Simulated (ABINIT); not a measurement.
# MoPd (P-6m2) in ABINIT: equation of state

How stiff is MoPd in PBEsol, and what volume does it want? The cell is scaled to several volumes.

Program: ABINIT 10.8.3 (patched build). These are calculated values, not measurements. Logs are shortened: lines on timing, memory, paths and dates and some standing lists are left out, and cuts for length are marked. The log counts tension as positive stress, the text compression.

### 1 The crystal as given

It takes space group P-6m2 (No. 187, hexagonal). The conventional cell has a = 2.794 Å, b = 2.794 Å, c = 4.566 Å, α = 90.00°, β = 90.00°, γ = 120.00°. Pd (site symmetry -6m2) has 6 Pd at 2.79 Å and 6 Mo at 2.80 Å as nearest neighbours. Mo (site symmetry -6m2) has 6 Mo at 2.79 Å and 6 Pd at 2.80 Å as nearest neighbours.

The cell comes from a database or a generator and needn't be the stable form of this composition.

### 2 Equation of state, PBEsol

File run.abi:

```
ndtset 7
getwfk -1
scalecart1 3*0.9795861087
scalecart2 3*0.9864848297
scalecart3 3*0.9932883884
scalecart4 3*1.0000000000
scalecart5 3*1.0066227096
scalecart6 3*1.0131594038
scalecart7 3*1.0196128224

pp_dirpath "./"
pseudos "Pd.upf, Mo.upf"

acell 2.7938960766 2.7938960766 4.566371 Angstrom
rprim
     1.0000000000     0.0000000000     0.0000000000
    -0.5000000000     0.8660254038     0.0000000000
     0.0000000000     0.0000000000     1.0000000000
ntypat 2
znucl 46 42
natom 2
typat 1 2
xred
     0.3333333333     0.6666666667     0.0000000000
     0.6666666667     0.3333333333     0.5000000000

ecut 1115.666836 eV

kptopt 1
ngkpt 11 11 6
nshiftk 1
shiftk 0.0 0.0 0.0

ixc -116133

nband 20
occopt 3
tsmear 0.05 eV

nstep 100
tolvrs 1.0e-10

iomode 3
prtwf 1
prtden 0
prteig 0
prtebands 0
enunit 2
```

Potentials or basis: PseudoDojo NC SR PBEsol v0.4.1 standard.

Started as:

```sh
$ abinit run.abi > log 2>&1
```

run.abo:

```text
.Version 10.8.3 of ABINIT
 DATASET    1 : space group P-6 m 2 (#187); Bravais hP (primitive hexag.)
================================================================================
 Values of the parameters that define the memory need for DATASET  1.
     intxc =       0    ionmov =       0      iscf =       7    lmnmax =       6
     lnmax =       6     mgfft =      50  mpssoang =       3    mqgrid =    3001
     natom =       2  nloc_mem =       1    nspden =       1   nspinor =       1
    nsppol =       1      nsym =      12    n1xccc =    2501    ntypat =       2
    occopt =       3   xclevel =       2
       mpw =        2483          nfft =       45000          nkpt =          64
================================================================================
================================================================================
[... 61 lines left out ...]
 DATASET    7 : space group P-6 m 2 (#187); Bravais hP (primitive hexag.)
================================================================================
 Values of the parameters that define the memory need for DATASET  7.
     intxc =       0    ionmov =       0      iscf =       7    lmnmax =       6
     lnmax =       6     mgfft =      54  mpssoang =       3    mqgrid =    3001
     natom =       2  nloc_mem =       1    nspden =       1   nspinor =       1
    nsppol =       1      nsym =      12    n1xccc =    2501    ntypat =       2
    occopt =       3   xclevel =       2
       mpw =        2794          nfft =       55296          nkpt =          64
================================================================================
================================================================================

--------------------------------------------------------------------------------
------------- Echo of variables that govern the present computation ------------
--------------------------------------------------------------------------------
 -outvars: echo values of preprocessed input variables --------
            acell      5.2796984090E+00  5.2796984090E+00  8.6291905793E+00 Bohr
              amu      1.06420000E+02  9.59400000E+01
             ecut      4.10000000E+01 Hartree
           enunit           2
           getwfk          -1
                       outvar_i_n : Printing only first  50 k-points.
              ixc     -116133
           jdtset        1    2    3    4    5    6    7
                       outvar_i_n : Printing only first  50 k-points.
         kptrlatt       11    0    0      0   11    0      0    0    6
          kptrlen1     5.07182113E+01
          kptrlen2     5.10753936E+01
          kptrlen3     5.14276488E+01
          kptrlen4     5.17751435E+01
          kptrlen5     5.21180352E+01
          kptrlen6     5.24564735E+01
          kptrlen7     5.27906002E+01
            natom           2
            nband          20
           ndtset           7
            ngfft1         30      30      50
            ngfft2         32      32      50
            ngfft3         32      32      50
            ngfft4         32      32      50
            ngfft5         32      32      54
            ngfft6         32      32      54
            ngfft7         32      32      54
             nkpt          64
            nstep         100
             nsym          12
           ntypat           2
                       prtocc : prtvol=0, do not print more k-points.
           occopt           3
           prtden           0
        prtebands           0
           prteig           0
            rprim1     9.7958610870E-01  0.0000000000E+00  0.0000000000E+00
                      -4.8979305435E-01  8.4834645534E-01  0.0000000000E+00
                       0.0000000000E+00  0.0000000000E+00  9.7958610870E-01
            rprim2     9.8648482970E-01  0.0000000000E+00  0.0000000000E+00
                      -4.9324241485E-01  8.5432092298E-01  0.0000000000E+00
                       0.0000000000E+00  0.0000000000E+00  9.8648482970E-01
            rprim3     9.9328838840E-01  0.0000000000E+00  0.0000000000E+00
                      -4.9664419420E-01  8.6021297765E-01  0.0000000000E+00
                       0.0000000000E+00  0.0000000000E+00  9.9328838840E-01
            rprim4     1.0000000000E+00  0.0000000000E+00  0.0000000000E+00
                      -5.0000000000E-01  8.6602540380E-01  0.0000000000E+00
                       0.0000000000E+00  0.0000000000E+00  1.0000000000E+00
            rprim5     1.0066227096E+00  0.0000000000E+00  0.0000000000E+00
                      -5.0331135480E-01  8.7176083856E-01  0.0000000000E+00
                       0.0000000000E+00  0.0000000000E+00  1.0066227096E+00
            rprim6     1.0131594038E+00  0.0000000000E+00  0.0000000000E+00
                      -5.0657970190E-01  8.7742178179E-01  0.0000000000E+00
                       0.0000000000E+00  0.0000000000E+00  1.0131594038E+00
            rprim7     1.0196128224E+00  0.0000000000E+00  0.0000000000E+00
                      -5.0980641120E-01  8.8301060624E-01  0.0000000000E+00
                       0.0000000000E+00  0.0000000000E+00  1.0196128224E+00
          spgroup         187
           tolvrs      1.00000000E-10
           tsmear      1.83746611E-03 Hartree
            typat      1  2
                       outvars : Printing only first  50 k-points.
           xangst1    -1.3684313058E-10  1.5801278889E+00  0.0000000000E+00
                       1.3684308928E+00  7.9006394447E-01  2.2365767994E+00
           xangst2    -1.3780676040E-10  1.5912559167E+00  0.0000000000E+00
                       1.3780680475E+00  7.9562795837E-01  2.2523278591E+00
           xangst3    -1.3875724879E-10  1.6022304423E+00  0.0000000000E+00
                       1.3875722655E+00  8.0111522118E-01  2.2678616457E+00
           xangst4    -1.3969476650E-10  1.6130566520E+00  0.0000000000E+00
                       1.3969480382E+00  8.0652832605E-01  2.2831855000E+00
           xangst5    -1.4062002236E-10  1.6237394578E+00  0.0000000000E+00
                       1.4061996193E+00  8.1186972894E-01  2.2983063745E+00
           xangst6    -1.4153310965E-10  1.6342835159E+00  0.0000000000E+00
                       1.4153310415E+00  8.1714175797E-01  2.3132308599E+00
           xangst7    -1.4243464231E-10  1.6446932457E+00  0.0000000000E+00
                       1.4243461319E+00  8.2234662287E-01  2.3279652117E+00
            xcart1    -2.5859603901E-10  2.9860089539E+00  0.0000000000E+00
                       2.5859596095E+00  1.4930044770E+00  4.2265176104E+00
            xcart2    -2.6041703546E-10  3.0070378787E+00  0.0000000000E+00
                       2.6041711927E+00  1.5035189394E+00  4.2562827995E+00
            xcart3    -2.6221319820E-10  3.0277767265E+00  0.0000000000E+00
                       2.6221315617E+00  1.5138883633E+00  4.2856374018E+00
            xcart4    -2.6398484990E-10  3.0482352979E+00  0.0000000000E+00
                       2.6398492042E+00  1.5241176490E+00  4.3145952896E+00
            xcart5    -2.6573333009E-10  3.0684228751E+00  0.0000000000E+00
                       2.6573321589E+00  1.5342114376E+00  4.3431696013E+00
            xcart6    -2.6745881498E-10  3.0883482571E+00  0.0000000000E+00
                       2.6745880459E+00  1.5441741286E+00  4.3713727913E+00
            xcart7    -2.6916246481E-10  3.1080197954E+00  0.0000000000E+00
                       2.6916240979E+00  1.5540098978E+00  4.3992166808E+00
             xred      3.3333333330E-01  6.6666666670E-01  0.0000000000E+00
                       6.6666666663E-01  3.3333333337E-01  5.0000000000E-01
            znucl       46.00000   42.00000

================================================================================

 chkinp: Checking input parameters for consistency, jdtset=   1.

 chkinp: Checking input parameters for consistency, jdtset=   2.

 chkinp: Checking input parameters for consistency, jdtset=   3.

 chkinp: Checking input parameters for consistency, jdtset=   4.
[... 18 lines left out ...]
 Real(R)+Recip(G) space primitive vectors, cartesian coordinates (Bohr,Bohr^-1):
 R(1)=  5.1719192  0.0000000  0.0000000  G(1)=  0.1933518  0.1116317  0.0000000
 R(2)= -2.5859596  4.4790134  0.0000000  G(2)=  0.0000000  0.2232635  0.0000000
 R(3)=  0.0000000  0.0000000  8.4530352  G(3)=  0.0000000  0.0000000  0.1183007
 Unit cell volume ucvol=  1.9581537E+02 bohr^3
 Angles (23,13,12)=  9.00000000E+01  9.00000000E+01  1.20000000E+02 degrees

 getcut: wavevector=  0.0000  0.0000  0.0000  ngfft=  30  30  50
         ecut(hartree)=     41.000   => boxcut(ratio)=   2.01388

--- Pseudopotential description ------------------------------------------------
- pspini: atom type   1  psp file is ./Pd.upf
12 -116133 2 -1 1238                          pspcod,pspxc,lmax,lloc,mmax
     nproj     2     2     2

- pspini: atom type   2  psp file is ./Mo.upf
12 -116133 2 -1 1640                          pspcod,pspxc,lmax,lloc,mmax
     nproj     2     2     2

   1.34791985E+03                                ecore*ucvol(ha*bohr**3)
--------------------------------------------------------------------------------

================================================================================

--- !BeginCycle
iteration_state: {dtset: 1, }
solver: {iscf: 7, nstep: 100, nline: 4, wfoptalg: 0, }
tolerances: {tolvrs: 1.00E-10, }
...

     iter   Etot(hartree)      deltaE(h)  residm     vres2
 ETOT  1  -203.34649526316    -2.033E+02 3.627E-01 1.337E+04
 ETOT  2  -201.11539386521     2.231E+00 1.593E-01 3.808E+04
 ETOT  3  -204.68012168901    -3.565E+00 7.522E-02 4.101E+03
 ETOT  4  -205.10678455842    -4.267E-01 7.928E-02 2.789E+02
 ETOT  5  -205.12910475332    -2.232E-02 1.977E-01 7.421E+01
 ETOT  6  -205.13506610137    -5.961E-03 3.745E-02 2.087E+01
 ETOT  7  -205.13662157219    -1.555E-03 6.131E-03 5.375E+00
 ETOT  8  -205.13720314147    -5.816E-04 9.420E-04 4.138E-03
 ETOT  9  -205.13720345385    -3.124E-07 5.137E-04 9.340E-04
 ETOT 10  -205.13720354734    -9.349E-08 6.848E-05 5.256E-05
 ETOT 11  -205.13720355337    -6.037E-09 1.674E-04 5.746E-07
[... 1072 lines left out ...]
 Cartesian components of stress tensor (hartree/bohr^3)
  sigma(1 1)=  7.00754087E-04  sigma(3 2)=  0.00000000E+00
  sigma(2 2)=  7.00754086E-04  sigma(3 1)=  0.00000000E+00
  sigma(3 3)=  6.93289651E-04  sigma(2 1)=  0.00000000E+00

-Cartesian components of stress tensor (GPa)         [Pressure= -2.0544E+01 GPa]
- sigma(1 1)=  2.06168970E+01  sigma(3 2)=  0.00000000E+00
- sigma(2 2)=  2.06168970E+01  sigma(3 1)=  0.00000000E+00
- sigma(3 3)=  2.03972858E+01  sigma(2 1)=  0.00000000E+00

== END DATASET(S) ==============================================================
================================================================================

 -outvars: echo values of variables after computation  --------
            acell      5.2796984090E+00  5.2796984090E+00  8.6291905793E+00 Bohr
           etotal1    -2.0513720355E+02
           etotal2    -2.0513742577E+02
           etotal3    -2.0513691369E+02
           etotal4    -2.0513575088E+02
           etotal5    -2.0513401171E+02
           etotal6    -2.0513176289E+02
           etotal7    -2.0512906374E+02
            fcart1     4.2649834097E-25 -2.4623893197E-25 -0.0000000000E+00
                      -4.2649834097E-25  2.4623893197E-25 -0.0000000000E+00
            fcart2     1.0339739686E-28  5.9696514907E-29 -0.0000000000E+00
                      -1.0339739686E-28 -5.9696514907E-29 -0.0000000000E+00
            fcart3     1.0268917327E-28  5.9287621832E-29 -0.0000000000E+00
                      -1.0268917327E-28 -5.9287621832E-29 -0.0000000000E+00
            fcart4     1.0199996343E-28  5.8889706341E-29 -0.0000000000E+00
                      -1.0199996343E-28 -5.8889706341E-29 -0.0000000000E+00
            fcart5    -2.0265778321E-28 -1.1700452569E-28 -0.0000000000E+00
                       2.0265778321E-28  1.1700452569E-28 -0.0000000000E+00
            fcart6    -0.0000000000E+00 -0.0000000000E+00 -0.0000000000E+00
                      -0.0000000000E+00 -0.0000000000E+00 -0.0000000000E+00
            fcart7     1.0003793713E-28  5.7756929932E-29 -0.0000000000E+00
                      -1.0003793713E-28 -5.7756929932E-29 -0.0000000000E+00
            rprim1     9.7958610870E-01  0.0000000000E+00  0.0000000000E+00
[... 30 lines left out ...]
           strten6     5.9854674289E-04  5.9854674183E-04  5.9334873332E-04
                       0.0000000000E+00  0.0000000000E+00  0.0000000000E+00
           strten7     7.0075408660E-04  7.0075408558E-04  6.9328965146E-04
                       0.0000000000E+00  0.0000000000E+00  0.0000000000E+00
           xangst1    -1.3684313058E-10  1.5801278889E+00  0.0000000000E+00
                       1.3684308928E+00  7.9006394447E-01  2.2365767994E+00
           xangst2    -1.3780676040E-10  1.5912559167E+00  0.0000000000E+00
                       1.3780680475E+00  7.9562795837E-01  2.2523278591E+00
           xangst3    -1.3875724879E-10  1.6022304423E+00  0.0000000000E+00
                       1.3875722655E+00  8.0111522118E-01  2.2678616457E+00
           xangst4    -1.3969476650E-10  1.6130566520E+00  0.0000000000E+00
                       1.3969480382E+00  8.0652832605E-01  2.2831855000E+00
           xangst5    -1.4062002236E-10  1.6237394578E+00  0.0000000000E+00
                       1.4061996193E+00  8.1186972894E-01  2.2983063745E+00
           xangst6    -1.4153310965E-10  1.6342835159E+00  0.0000000000E+00
                       1.4153310415E+00  8.1714175797E-01  2.3132308599E+00
           xangst7    -1.4243464231E-10  1.6446932457E+00  0.0000000000E+00
                       1.4243461319E+00  8.2234662287E-01  2.3279652117E+00
             xred      3.3333333330E-01  6.6666666670E-01  0.0000000000E+00
                       6.6666666663E-01  3.3333333337E-01  5.0000000000E-01
 Calculation completed.
```

Run time: 10 min. Hardware: 1 thread of Arm Neoverse V2, shared host; peak memory 0.15 GiB.

Results:

* Equilibrium volume: 14.75 Å³/atom
* Bulk modulus at fixed shape and positions: 254 GPa
* Pressure derivative of the bulk modulus: 4.8

Energy against volume, from the lowest point:
```
volume (Å³/atom)  energy (meV/atom)
          14.508               3.02
          14.817               0.00
          15.126               6.97
          15.434              22.79
          15.743              46.45
          16.052              77.05
          16.361             113.77
```

Caveat: pressures at fixed basis lie under the slope of the energies; the cell was scaled at fixed shape and fractional positions, which overstates the stiffness of a crystal with free parameters, most of all of layers and chains.
